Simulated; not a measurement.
# GaSb: a Sb vacancy, part 2 of 3

What does a Sb vacancy do to the electrons of GaSb (P6_3mc host)? The defect is relaxed in a supercell and its densities are compared with the perfect crystal's.

DFT PBE, scalar-relativistic, plane waves, PAW.

## (3) Relaxing the defect cell

Atoms within 3.2 Å of the site are nudged at random by about 0.03 Å, and the nearest get small starting moments, so that symmetry and spin can break.

input.yaml, as its differences from that of step 2:

```diff
@@ -6,3 +6,3 @@
   atoms:
-    - { symbol: Ga, position: [0.083675, 0.417008, 0.0] }
+    - { symbol: Ga, position: [0.0861903784, 0.4154171797, 0.0018076914], spin: 0.5 }
     - { symbol: Ga, position: [0.583675, 0.917008, 0.0] }
@@ -18,6 +18,6 @@
     - { symbol: Ga, position: [0.917009, 0.750342, 0.166667] }
-    - { symbol: Ga, position: [0.167008, 0.833675, 0.0] }
+    - { symbol: Ga, position: [0.1632944583, 0.8355751523, 0.0016526729], spin: 0.5 }
     - { symbol: Ga, position: [0.667008, 0.333675, 0.0] }
     - { symbol: Ga, position: [0.833674, 0.000341, 0.833333] }
-    - { symbol: Ga, position: [0.333674, 0.500341, 0.833333] }
+    - { symbol: Ga, position: [0.335202174, 0.4999305818, 0.8349126656], spin: 0.5 }
     - { symbol: Ga, position: [0.500342, 0.167009, 0.666667] }
@@ -28,5 +28,4 @@
     - { symbol: Ga, position: [0.333674, 0.000341, 0.333333] }
-    - { symbol: Ga, position: [0.500342, 0.667009, 0.166667] }
+    - { symbol: Ga, position: [0.5048070113, 0.6642780914, 0.1657186127], spin: 0.5 }
     - { symbol: Ga, position: [0.000342, 0.167009, 0.166667] }
-    - { symbol: Sb, position: [0.270442, 0.603775, 0.0] }
     - { symbol: Sb, position: [0.770442, 0.103775, 0.0] }
@@ -54,2 +53,4 @@
     - { symbol: Sb, position: [0.187109, 0.353776, 0.166667] }
+magnetization:
+  spin_polarized: true
 basis:
@@ -67,5 +68,10 @@
   stress: false
-  eigenvalues: true
+  eigenvalues: false
   bader: false
-  write_density: true
+  write_density: false
   volumetric_format: npy
+  populations: true
+relax:
+  adjacent_minimum: "off"
+  max_steps: 30
+  f_tol: 0.05
```

Started as:

```bash
dft run input.yaml --threads 8 --pin off --max-ram 16384MiB --backend cpu --events-out ev --progress --plain --runs-dir out
```

Standard output:

```text
settings of this run that can trade accuracy for cost: output.eigenvalues: false. Do not mix this run's numbers with those of runs without the same settings; the input reference describes each key
Warning: RAYON_NUM_THREADS=8 ignored (pool sized by the plan → 8); use --threads N
Engine: dft, x86_64-unknown-linux-gnu
[... 4 set-up lines as earlier in the session ...]
  parameter kappa = 0.804
  parameter beta = 0.06672455060314922
  exchange = pbe_x(kappa = kappa, mu = beta*pi^2/3)
  correlation = pbe_c(beta = beta)
Crystal: 47 atoms, lattice volume = 1383.738 Å³
Basis set: ecut = 420 eV, 27057 PW (Γ), exchange–correlation on 144×144×200 points (8 copies of the dense FFT grid, shifted against one another)
Bands: 396, of which v1, the nominal top of the filled ones, is band 329 counted from 1 (328 counted from 0)
Symmetry: 1 space group operations
Space group: P1 (ITA 1), of the structure as read, at distance tolerance 1.1e-4 Å
Magnetic group: BNS 1.1 (UNI 1), of the structure as read, at distance tolerance 1.1e-4 Å
k-points: 1
Non-local potential: Ga, projectors of the file, l = 0: 2, l = 1: 2, l = 2: 3, l = 3: 1
Non-local potential: Sb, projectors of the file, l = 0: 2, l = 1: 2, l = 2: 2, l = 3: 2
PAW form: soft (Blöchl's): semilocal exchange-correlation on the pseudo side does not see the compensation charge
PAW one-centre angular grid: Ga, 590 points (default); XC on 64 Gauss nodes
PAW one-centre angular grid: Sb, 590 points (default); XC on 64 Gauss nodes
Initial density: superposition of atomic densities (chi_scale 0.1, normalization cell)
Starting moments: Σ|m| = 2 μB on 4 of 47 sites
Initial wavefunctions: pseudopotential atomic-orbital guess
Functional: x = pbe(κ = 0.804, μ = 0.2195149727645171), c = pbe(β = 0.06672455060314922)
iter 1 solved again at ethr=1.34e-3 eV; its pass at ethr=3.10e-3 eV (dr2=8.78e0 eV) is discarded
SCF iter   1: F=—  HF=-239941.100525 eV  |F-HF|=—  |Δ(HF+E_count)|=         —  Δρ=1.78e-2 (↑1.78e-2 ↓1.78e-2)  dr2=8.80e0  dr2_m=2.00e0  M=0.138 μB ∫|m|=0.300 μB  β_m=0.30  ethr=1.34e-3  ⟨swp⟩=2.0  Hψ=3838  notcnv=0
preconditioner: auto → Kerker (q_TF=auto, 2.410 Å⁻¹)  [metal: Δε(μ)=0.012 eV  Ē_g=13.403 eV  σ=0.050 eV  W_gap=0.14  n_scr=316 (ndim 8)  ℏωp=20.6 eV  f_vac=0.033  D(μ)=22.23/eV (n_scr^D=112)]
spin=Collinear: Kerker preconditioning applied to the charge; magnetization (m = ρ↑ − ρ↓) channel mixes plain (no charge-response kernel on spin).
SCF iter   2: F=—  HF=-239940.667895 eV  |F-HF|=—  |Δ(HF+E_count)|=   4.33e-1  Δρ=1.36e-2 (↑1.31e-2 ↓1.36e-2)  dr2=5.68e0  dr2_m=9.98e-1  M=0.123 μB ∫|m|=0.253 μB  β_m=0.30  ethr=1.34e-3  ⟨swp⟩=1.0  Hψ=792  notcnv=0
SCF iter   3: F=—  HF=-239940.105593 eV  |F-HF|=—  |Δ(HF+E_count)|=   5.62e-1  Δρ=6.80e-3 (↑6.37e-3 ↓6.80e-3)  dr2=5.18e-1  dr2_m=4.97e-1  M=0.112 μB ∫|m|=0.219 μB  β_m=0.30  ethr=8.65e-4  ⟨swp⟩=3.0  Hψ=1354  notcnv=0
SCF iter   4: F=—  HF=-239940.072602 eV  |F-HF|=—  |Δ(HF+E_count)|=   3.30e-2  Δρ=4.82e-3 (↑4.82e-3 ↓4.49e-3)  dr2=2.10e-1  dr2_m=2.47e-1  M=0.101 μB ∫|m|=0.188 μB  β_m=0.30  ethr=7.88e-5  ⟨swp⟩=2.0  Hψ=1358  notcnv=0  defer=109
SCF iter   5: F=—  HF=-239940.131781 eV  |F-HF|=—  |Δ(HF+E_count)|=   5.92e-2  Δρ=3.36e-3 (↑3.36e-3 ↓3.13e-3)  dr2=5.78e-2  dr2_m=1.23e-1  M=0.092 μB ∫|m|=0.163 μB  β_m=0.30  ethr=3.20e-5  ⟨swp⟩=2.0  Hψ=864  notcnv=0  defer=109
SCF iter   6: F=—  HF=-239940.165775 eV  |F-HF|=—  |Δ(HF+E_count)|=   3.40e-2  Δρ=2.38e-3 (↑2.12e-3 ↓2.38e-3)  dr2=1.09e-2  dr2_m=6.11e-2  M=0.084 μB ∫|m|=0.143 μB  β_m=0.30  ethr=8.79e-6  ⟨swp⟩=2.0  Hψ=1116  notcnv=0  defer=109
SCF iter   7: F=—  HF=-239940.179800 eV  |F-HF|=—  |Δ(HF+E_count)|=   1.40e-2  Δρ=1.59e-3 (↑1.53e-3 ↓1.59e-3)  dr2=1.99e-3  dr2_m=3.04e-2  M=0.078 μB ∫|m|=0.126 μB  β_m=0.30  ethr=1.66e-6  ⟨swp⟩=2.0  Hψ=1334  notcnv=0  defer=109
Mixer restart at iter 7: flushing history
spin-set hold released at iteration 7 (site moments contracting): the magnetisation degrees of freedom join the quasi-Newton model from the next iteration; the mixer history was flushed
SCF iter   8: F=—  HF=-239940.182198 eV  |F-HF|=—  |Δ(HF+E_count)|=   2.40e-3  Δρ=1.11e-3 (↑1.10e-3 ↓1.11e-3)  dr2=1.49e-3  dr2_m=1.51e-2  M=0.072 μB ∫|m|=0.113 μB  β_m=0.65  ethr=3.03e-7  ⟨swp⟩=2.0  Hψ=916  notcnv=0  defer=109
SCF iter   9: F=—  HF=-239940.186084 eV  |F-HF|=—  |Δ(HF+E_count)|=   3.89e-3  Δρ=5.91e-5 (↑5.91e-5 ↓5.71e-5)  dr2=3.09e-4  dr2_m=5.56e-6  M=0.050 μB ∫|m|=0.069 μB  β_m=0.58  ethr=2.27e-7  ⟨swp⟩=2.0  Hψ=1047  notcnv=0  defer=109
SCF iter  10: F=—  HF=-239940.186166 eV  |F-HF|=—  |Δ(HF+E_count)|=   8.28e-5  Δρ=4.44e-5 (↑3.87e-5 ↓4.44e-5)  dr2=2.20e-4  dr2_m=4.37e-6  M=0.046 μB ∫|m|=0.061 μB  β_m=0.79  ethr=4.71e-8  ⟨swp⟩=2.0  Hψ=1104  notcnv=0  defer=109
SCF iter  11: F=—  HF=-239940.186407 eV  |F-HF|=—  |Δ(HF+E_count)|=   2.41e-4  Δρ=2.37e-5 (↑2.34e-5 ↓2.37e-5)  dr2=9.58e-5  dr2_m=1.44e-6  M=0.035 μB ∫|m|=0.045 μB  β_m=0.90  ethr=3.35e-8  ⟨swp⟩=2.0  Hψ=864  notcnv=0  defer=109
SCF iter  12: F=—  HF=-239940.186518 eV  |F-HF|=—  |Δ(HF+E_count)|=   1.10e-4  Δρ=8.67e-6 (↑6.84e-6 ↓8.67e-6)  dr2=1.34e-5  dr2_m=3.67e-7  M=0.018 μB ∫|m|=0.023 μB  β_m=0.95  ethr=9.51e-9  ⟨swp⟩=3.0  Hψ=1875  notcnv=0
SCF iter  13: F=-239940.186519 eV  HF=-239940.186521 eV  |F-HF|=1.75e-6  |Δ(HF+E_count)|=   2.76e-6  Δρ=4.50e-6 (↑4.06e-6 ↓4.50e-6)  dr2=2.44e-6  dr2_m=9.04e-8  M=0.009 μB ∫|m|=0.012 μB  ethr=2.05e-9  ⟨swp⟩=1.0  Hψ=1895  notcnv=0
WARN: the starting moments were not kept: the SCF closed with an absolute magnetisation of 1.1e-2 μB, where they sum to 2 μB in size (4 sites). That is at most 0.1 of that sum. Measured as dr2_m measures the in/out step, that magnetisation stands 1.1e-6 eV from none, at or under the dr2_threshold of 6.3e-5 eV: it is no larger than a step whose dr2_m would equal this threshold. The system may hold no moment; this SCF shows only that its start led to no more than that. To try another start: raise the starting moments (crystal.atoms[].spin, magnetization.per_species, magnetization.initial_magnetization, or on a non-collinear deck that types none of these the spinor_matrix: blocks that start its atoms; where the total moment is fixed, keep their sum and leave initial_magnetization as it is; typed ones take the place of any that the run laid by itself, positive ones on a crystal's lanthanoids without a Hubbard term where scf.initial_density.shell_occupations: [] is typed) or, if the notice of its spin-set hold's release reads "site moments contracting" or "site moments show no strong build", lengthen the hold (scf.mixing.spin_hold: { on: { confirm: 4 } }). Each may lead to a state that holds a moment. A second SCF, from the converged charge density, with the starting moments and any scf.initial_density.shell_occupations laid on it anew, would have followed, and was not run: the deck does not ask for one (magnetization.retry_lost_moments is false, the default). To let it run, set magnetization.retry_lost_moments: true and run the deck again, where that key's refused combinations let it; where memory then withholds it, that run's warning says so.
SCF 1 converged in 13 iterations: F = -239940.186519 eV  dr2 = 2.44e-6
relax step   1: F+E_penalty+E_count = -239940.18651877 eV  Δ(F+E_penalty+E_count) = +0.000e0 eV  max|allowed force component| = 5.934e-1 eV/Å  Δτ_max = 0.0000 Å  (13 SCF iters, dr2 threshold 6.25e-5 eV, accepted)
[... 16 lines left out ...]
relax step   2: F+E_penalty+E_count = -239940.62405551 eV  Δ(F+E_penalty+E_count) = -4.375e-1 eV  max|allowed force component| = 4.589e-1 eV/Å  Δτ_max = 0.1949 Å  (8 SCF iters, dr2 threshold 2.20e-5 eV, accepted)
[... 37 lines left out ...]
relax step   5: F+E_penalty+E_count = -239941.34972860 eV  Δ(F+E_penalty+E_count) = -1.657e-1 eV  max|allowed force component| = 1.153e-1 eV/Å  Δτ_max = 0.1952 Å  (7 SCF iters, dr2 threshold 4.81e-5 eV, accepted)
[... 39 lines left out ...]
relax step   8: F+E_penalty+E_count = -239941.39835129 eV  Δ(F+E_penalty+E_count) = -1.965e-3 eV  max|allowed force component| = 3.508e-2 eV/Å  Δτ_max = 0.0236 Å  (7 SCF iters, accepted)
SCF converged after 7 iterations
Magnetization: -0.0002 μB (328.4999 up, 328.5001 down)
Absolute magnetization: 0.0003 μB (∫|ρ↑−ρ↓|, with the PAW one-centre terms)
Spin contamination: 0.0000 ħ² per cell (⟨S²⟩ above its minimum at these occupations)
Per-site moments (μB) at R_I (Å): [(-6.052011907869797e-6, 1.131616396227099), (-5.501065878986614e-6, 1.0926222706024122), (-4.518039257520859e-6, 1.094161917497219), (-4.868193886304352e-6, 1.0984891613322245), (-3.0108697172150257e-6, 1.0938098060919932), (-4.974061882184467e-6, 1.0917000383740127), (-4.604457899671917e-6, 1.092125369147481), (-4.602045833622246e-6, 1.0922472435153658), (-2.991725480098097e-6, 1.0937539859036747), (-4.9731266287164665e-6, 1.091691618687729), (-4.865529269378436e-6, 1.0985216067176338), (-4.4911850193822095e-6, 1.0940884268055582), (-7.393620036896857e-7, 1.1738854039214663), (-3.4130347751820854e-7, 1.099855331025119), (-3.47998198798111e-8, 1.1011245550589064), (-7.222829943656394e-7, 1.1565315020281395), (1.9456838396593182e-7, 1.1068805349664403), (4.1045111756691576e-7, 1.0876853128028727), (3.234340982779345e-7, 1.093223529028504), (2.983062051546523e-7, 1.0930774149774225), (1.9951591225014942e-7, 1.1068640836284191), (4.1321362365337585e-7, 1.0876075387206772), (-7.109262298052205e-7, 1.1562329266552893), (-2.0342983189210772e-8, 1.101217934527533), (-4.482615922336159e-6, 1.099855331025119), (-3.1775831684316457e-6, 1.1058120602186263), (-3.3805349877331803e-6, 1.1009199515355068), (-2.043483961751768e-6, 1.1080264246399971), (-2.2941076487326958e-6, 1.0876853128028727), (-1.9564975678999386e-6, 1.093223529028504), (-1.9483451965042206e-6, 1.0930774149774225), (-2.061608287832379e-6, 1.1079529684822693), (-2.2469177536041958e-6, 1.0876075387206772), (-3.4323610068482812e-6, 1.1009428180056688), (-3.2461906667678648e-6, 1.105928214273992), (-5.089054632909434e-6, 1.0926222706024122), (-3.949601280065259e-6, 1.1084560032859723), (-1.8286571299946818e-6, 1.0984891613322245), (-4.050963996231647e-6, 1.094161917497219), (-2.6633175209406847e-6, 1.0917000383740127), (-1.1574102126986848e-6, 1.0938098060919932), (-1.540046183630741e-6, 1.0922472435153658), (-1.5430891771565344e-6, 1.092125369147481), (-2.667991502558421e-6, 1.091691618687729), (-1.1770800683320156e-6, 1.0937539859036747), (-4.056507697775143e-6, 1.0940884268055582), (-1.8975564830444142e-6, 1.0985216067176338)]
Free energy (F): -239941.398351 eV
Harris-Foulkes:  -239941.398351 eV  (|F-HF|=1.68e-8)
Internal energy: -239941.369752 eV  (E = F + TS)
E sigma→0 (E₀):  -239941.384052 eV
Entropy (-TS):   -0.028599 eV (-0.608 meV/atom)
Fermi energy:    7.511890 eV
--- Per-component energies (eV) ---
  E_band       = -6322.516798
  E_kinetic    = 7507.913934
  E_local      = -92607.133157  (includes V_loc(G=0)·N_el)
  E_nonlocal   = 18515.114519
  E_hartree    = 42542.070160
  E_xc         = -4823.749392
  E_vxc        = -3579.575608  (∫ρ·V_xc dr)
  E_paw        = -152963.281730  (= ΣΔE_a)
  E_vpaw       = -21242.961727  (= ΣTr[D̂ρ^β])
  E_aug_tail   = -0.002798  (compensation charges beyond the density's cutoff)
  E_ewald      = -58112.301287
  E_smearing   = -0.028599  (= −TS)
  E_closure    = -0.000000  (closes the sum)
  Σ components = -239941.398351   (vs F -239941.398351, Δ=0.00e0)
--- Forces (eV/Å), atoms counted from 1 ---
  atom   1  Ga    -0.01327315     0.01066723     0.01188546
  atom   2  Ga    -0.01135828     0.00541480     0.00222085
  atom   3  Ga     0.00957091     0.00206564     0.00328608
  atom   4  Ga    -0.00597557    -0.01039140    -0.00121320
  atom   5  Ga    -0.00208433     0.00265330    -0.02119045
  atom   6  Ga    -0.00814491    -0.00922836    -0.00866862
  atom   7  Ga     0.00510508    -0.00276190    -0.00103640
  atom   8  Ga     0.00362609    -0.00214206    -0.00199172
  atom   9  Ga    -0.00159935    -0.00154756    -0.02241480
  atom  10  Ga     0.00334912     0.01140909    -0.00889108
  atom  11  Ga     0.00611471     0.01052610     0.00073202
  atom  12  Ga     0.00335651    -0.00910602     0.00223996
  atom  13  Ga     0.02036150    -0.01022392    -0.01213613
  atom  14  Ga    -0.00390260     0.00131070    -0.00271908
  atom  15  Ga     0.01991207    -0.01083065    -0.00659242
  atom  16  Ga    -0.00005999     0.00449730     0.00570014
  atom  17  Ga    -0.01004638    -0.00343167     0.00581151
  atom  18  Ga     0.00570302    -0.00425903     0.00824934
  atom  19  Ga    -0.00348582    -0.02851487    -0.00779200
  atom  20  Ga     0.02097127     0.01996194    -0.00954168
  atom  21  Ga    -0.00447935     0.01083090     0.00592456
  atom  22  Ga     0.00716429    -0.00213096     0.00824942
  atom  23  Ga    -0.00661119    -0.00240608     0.00525339
  atom  24  Ga     0.01810856    -0.00833745    -0.00815706
  atom  25  Sb    -0.00756067     0.00374162    -0.01234979
  atom  26  Sb    -0.03302813    -0.02159290     0.00761474
  atom  27  Sb    -0.01834315    -0.00738437    -0.01884650
  atom  28  Sb    -0.00467273    -0.02422035     0.00962262
  atom  29  Sb     0.00959397    -0.00376564     0.02162560
  atom  30  Sb    -0.01104048     0.02778508    -0.01828919
  atom  31  Sb    -0.02421059    -0.00584058    -0.01850651
  atom  32  Sb     0.01617447     0.01424203     0.00862381
  atom  33  Sb     0.01352931    -0.00645546     0.02398167
  atom  34  Sb    -0.00213381     0.02040710    -0.02173996
  atom  35  Sb     0.00208711     0.03508295     0.00652178
  atom  36  Sb     0.01005323    -0.00534429    -0.00952490
  atom  37  Sb     0.01417092    -0.00792214    -0.00484094
  atom  38  Sb    -0.00334769     0.00846918     0.02615616
  atom  39  Sb    -0.00727340     0.00767787     0.00044921
  atom  40  Sb     0.00140352    -0.01001222     0.00517551
  atom  41  Sb     0.00440708    -0.01225739    -0.01950794
  atom  42  Sb    -0.00853393    -0.00521667     0.02425957
  atom  43  Sb    -0.00181218     0.01472473     0.02787290
  atom  44  Sb     0.00967996     0.00307460     0.00569681
  atom  45  Sb     0.01045777     0.00268014    -0.02005523
  atom  46  Sb    -0.01194272     0.00477287     0.00028073
  atom  47  Sb    -0.00997867    -0.00667245     0.02853562
  max |Σ_I F_I| component: 3.61e-5 eV/Å
--- Relaxed structure (8 steps of the walk, 8 accepted, 0 SCFs on fresh bases) ---
  F+E_penalty+E_count = -239941.39835129 eV   max|allowed force component| = 3.508e-2 eV/Å
  atoms:
    - { symbol: Ga, position: [0.12964262075898503, 0.46961981222468263, 8.403177720477106e-5] }
    - { symbol: Ga, position: [0.5806483873020865, 0.912932921029467, 9.365078144416006e-5] }
    - { symbol: Ga, position: [0.7513808327540779, 0.5898311732947558, 0.8386603577370639] }
    - { symbol: Ga, position: [0.2544779201843315, 0.08491927555529666, 0.839596802525236] }
    - { symbol: Ga, position: [0.41739439578350684, 0.7507934266904411, 0.6737709903655649] }
    - { symbol: Ga, position: [0.918941207388564, 0.25437997267112883, 0.6696339458247443] }
    - { symbol: Ga, position: [0.08150964341906769, 0.917408034544088, 0.49996325173694284] }
    - { symbol: Ga, position: [0.5816315053985012, 0.41755581986845547, 0.5002074206072196] }
    - { symbol: Ga, position: [0.7437789864336758, 0.07714971823850114, 0.32642998782534405] }
    - { symbol: Ga, position: [0.24933361167963974, 0.5847551077980306, 0.33048274543685685] }
    - { symbol: Ga, position: [0.41495782167804185, 0.24543793290113516, 0.16058872379880978] }
    - { symbol: Ga, position: [0.9128839712439656, 0.751297248840211, 0.16152025701874112] }
    - { symbol: Ga, position: [0.19737937704986974, 0.7541386665311538, 7.563443684005522e-5] }
    - { symbol: Ga, position: [0.6654579155366941, 0.3372269806454372, 7.547962016637988e-5] }
    - { symbol: Ga, position: [0.8487485002435214, 0.006129343184949875, 0.8399959616014616] }
    - { symbol: Ga, position: [0.31055694075269275, 0.5301365739805579, 0.8787001180671699] }
    - { symbol: Ga, position: [0.5029472465438156, 0.1723135705626164, 0.6738800804711189] }
    - { symbol: Ga, position: [0.00011402695247053141, 0.6635229969484264, 0.6693840620468869] }
    - { symbol: Ga, position: [0.16756778196152458, 0.33466780034576893, 0.5006711916794907] }
    - { symbol: Ga, position: [0.6669580783511081, 0.8340994045977163, 0.4995114842097149] }
    - { symbol: Ga, position: [0.8292239760587767, 0.498467797592918, 0.3263309365655869] }
    - { symbol: Ga, position: [0.3307890649406415, -0.00569436809804115, 0.3307690687480959] }
    - { symbol: Ga, position: [0.43213807606469845, 0.6515296313827337, 0.12157238594762942] }
    - { symbol: Ga, position: [0.008902381407167499, 0.16619511380610316, 0.1601513951149059] }
    - { symbol: Sb, position: [0.7684697452288947, 0.10567282315963744, 8.749823386247635e-5] }
    - { symbol: Sb, position: [0.9548446303455906, 0.7736673218028509, 0.8454056730727628] }
    - { symbol: Sb, position: [0.4295489573057688, 0.289306556026531, 0.8385583889255861] }
    - { symbol: Sb, position: [0.6079529610630532, 0.9393634931028907, 0.6728100817623985] }
    - { symbol: Sb, position: [0.1132262011618029, 0.44184989518278556, 0.6755565656901534] }
    - { symbol: Sb, position: [0.27250830651277574, 0.1059029675363158, 0.5012581158324594] }
    - { symbol: Sb, position: [0.7713097534624409, 0.6047858479187309, 0.4989310923576803] }
    - { symbol: Sb, position: [0.9353114319029816, 0.2665933373188749, 0.32732817052915814] }
    - { symbol: Sb, position: [0.43764593045015204, 0.7664490585885331, 0.3246592951459083] }
    - { symbol: Sb, position: [0.59118268844246, 0.45083903007477766, 0.16165356357824448] }
    - { symbol: Sb, position: [0.10953479433129182, 0.9283473025385844, 0.15468353602498697] }
    - { symbol: Sb, position: [0.3445160422000203, 0.001681079253017026, 0.00010157191784063158] }
    - { symbol: Sb, position: [0.8700968712499886, 0.5137643663142997, 9.633478989007349e-5] }
    - { symbol: Sb, position: [0.03324999039689941, 0.20449542943524984, 0.8449400585273135] }
    - { symbol: Sb, position: [0.5115260620744124, 0.6719083482353514, 0.8364337235930475] }
    - { symbol: Sb, position: [0.6897190411519136, 0.35773302560463605, 0.6699521919386819] }
    - { symbol: Sb, position: [0.18696287757860056, 0.8552579889829537, 0.6689407428661985] }
    - { symbol: Sb, position: [0.3532917174791437, 0.5231969171244489, 0.5001069434607172] }
    - { symbol: Sb, position: [0.853291057516872, 0.02311558807674166, 0.5000890746307971] }
    - { symbol: Sb, position: [0.01983566930983588, 0.6878495733161889, 0.3302086800214608] }
    - { symbol: Sb, position: [0.5181696475179977, 0.1864142964074013, 0.3312345285538524] }
    - { symbol: Sb, position: [0.6752788783242403, 0.8355870729112604, 0.16377905193057876] }
    - { symbol: Sb, position: [0.18831549710544077, 0.3595977311514066, 0.15512679527217876] }
--- Löwdin populations: 47 sites ---
  site symbol       q [e]    m [muB]
     0     Ga     13.2258    -0.0000
     1     Ga     13.3111    -0.0000
     2     Ga     13.3124    -0.0000
     3     Ga     13.3138    -0.0000
     4     Ga     13.2958    -0.0000
     5     Ga     13.3140    -0.0000
     6     Ga     13.3041    -0.0000
     7     Ga     13.3040    -0.0000
     8     Ga     13.2957    -0.0000
     9     Ga     13.3140    -0.0000
    10     Ga     13.3138    -0.0000
    11     Ga     13.3124    -0.0000
    12     Ga     13.2403    -0.0000
    13     Ga     13.2948     0.0000
    14     Ga     13.2731     0.0000
    15     Ga     13.2264    -0.0000
    16     Ga     13.2835     0.0000
    17     Ga     13.2949     0.0000
    18     Ga     13.2824     0.0000
    19     Ga     13.2825     0.0000
    20     Ga     13.2835     0.0000
    21     Ga     13.2949     0.0000
    22     Ga     13.2265    -0.0000
    23     Ga     13.2731     0.0000
    24     Sb     14.6261    -0.0000
    25     Sb     14.6731    -0.0000
    26     Sb     14.6632    -0.0000
    27     Sb     14.6512    -0.0000
    28     Sb     14.6718    -0.0000
    29     Sb     14.6463    -0.0000
    30     Sb     14.6463    -0.0000
    31     Sb     14.6511    -0.0000
    32     Sb     14.6718    -0.0000
    33     Sb     14.6632    -0.0000
    34     Sb     14.6729    -0.0000
    35     Sb     14.6752    -0.0000
    36     Sb     14.6744    -0.0000
    37     Sb     14.6618    -0.0000
    38     Sb     14.6665    -0.0000
    39     Sb     14.6479    -0.0000
    40     Sb     14.6490    -0.0000
    41     Sb     14.6412    -0.0000
    42     Sb     14.6411    -0.0000
    43     Sb     14.6479    -0.0000
    44     Sb     14.6490    -0.0000
    45     Sb     14.6665    -0.0000
    46     Sb     14.6616    -0.0000
  spilling = 0.001534 (of n_electrons = 657.000000)
settings of this run that can trade accuracy for cost: output.eigenvalues: false. Do not mix this run's numbers with those of runs without the same settings; the input reference describes each key
```

Run time: 66 s. Hardware: 8 threads of Intel Xeon 6975P-C (Granite Rapids), shared host; peak memory 3.1 GiB.

| step | energy from step 1 (eV) | largest force component (eV/Å) |
| --- | --- | --- |
| 1 | 0.000 | 0.593 |
| 2 | -0.438 | 0.459 |
| 3 | -0.748 | 0.377 |
| 4 | -0.997 | 0.287 |
| 5 | -1.163 | 0.115 |
| 6 | -1.186 | 0.177 |
| 7 | -1.210 | 0.055 |
| 8 | -1.212 | 0.035 |

[end of part 2 of 3]
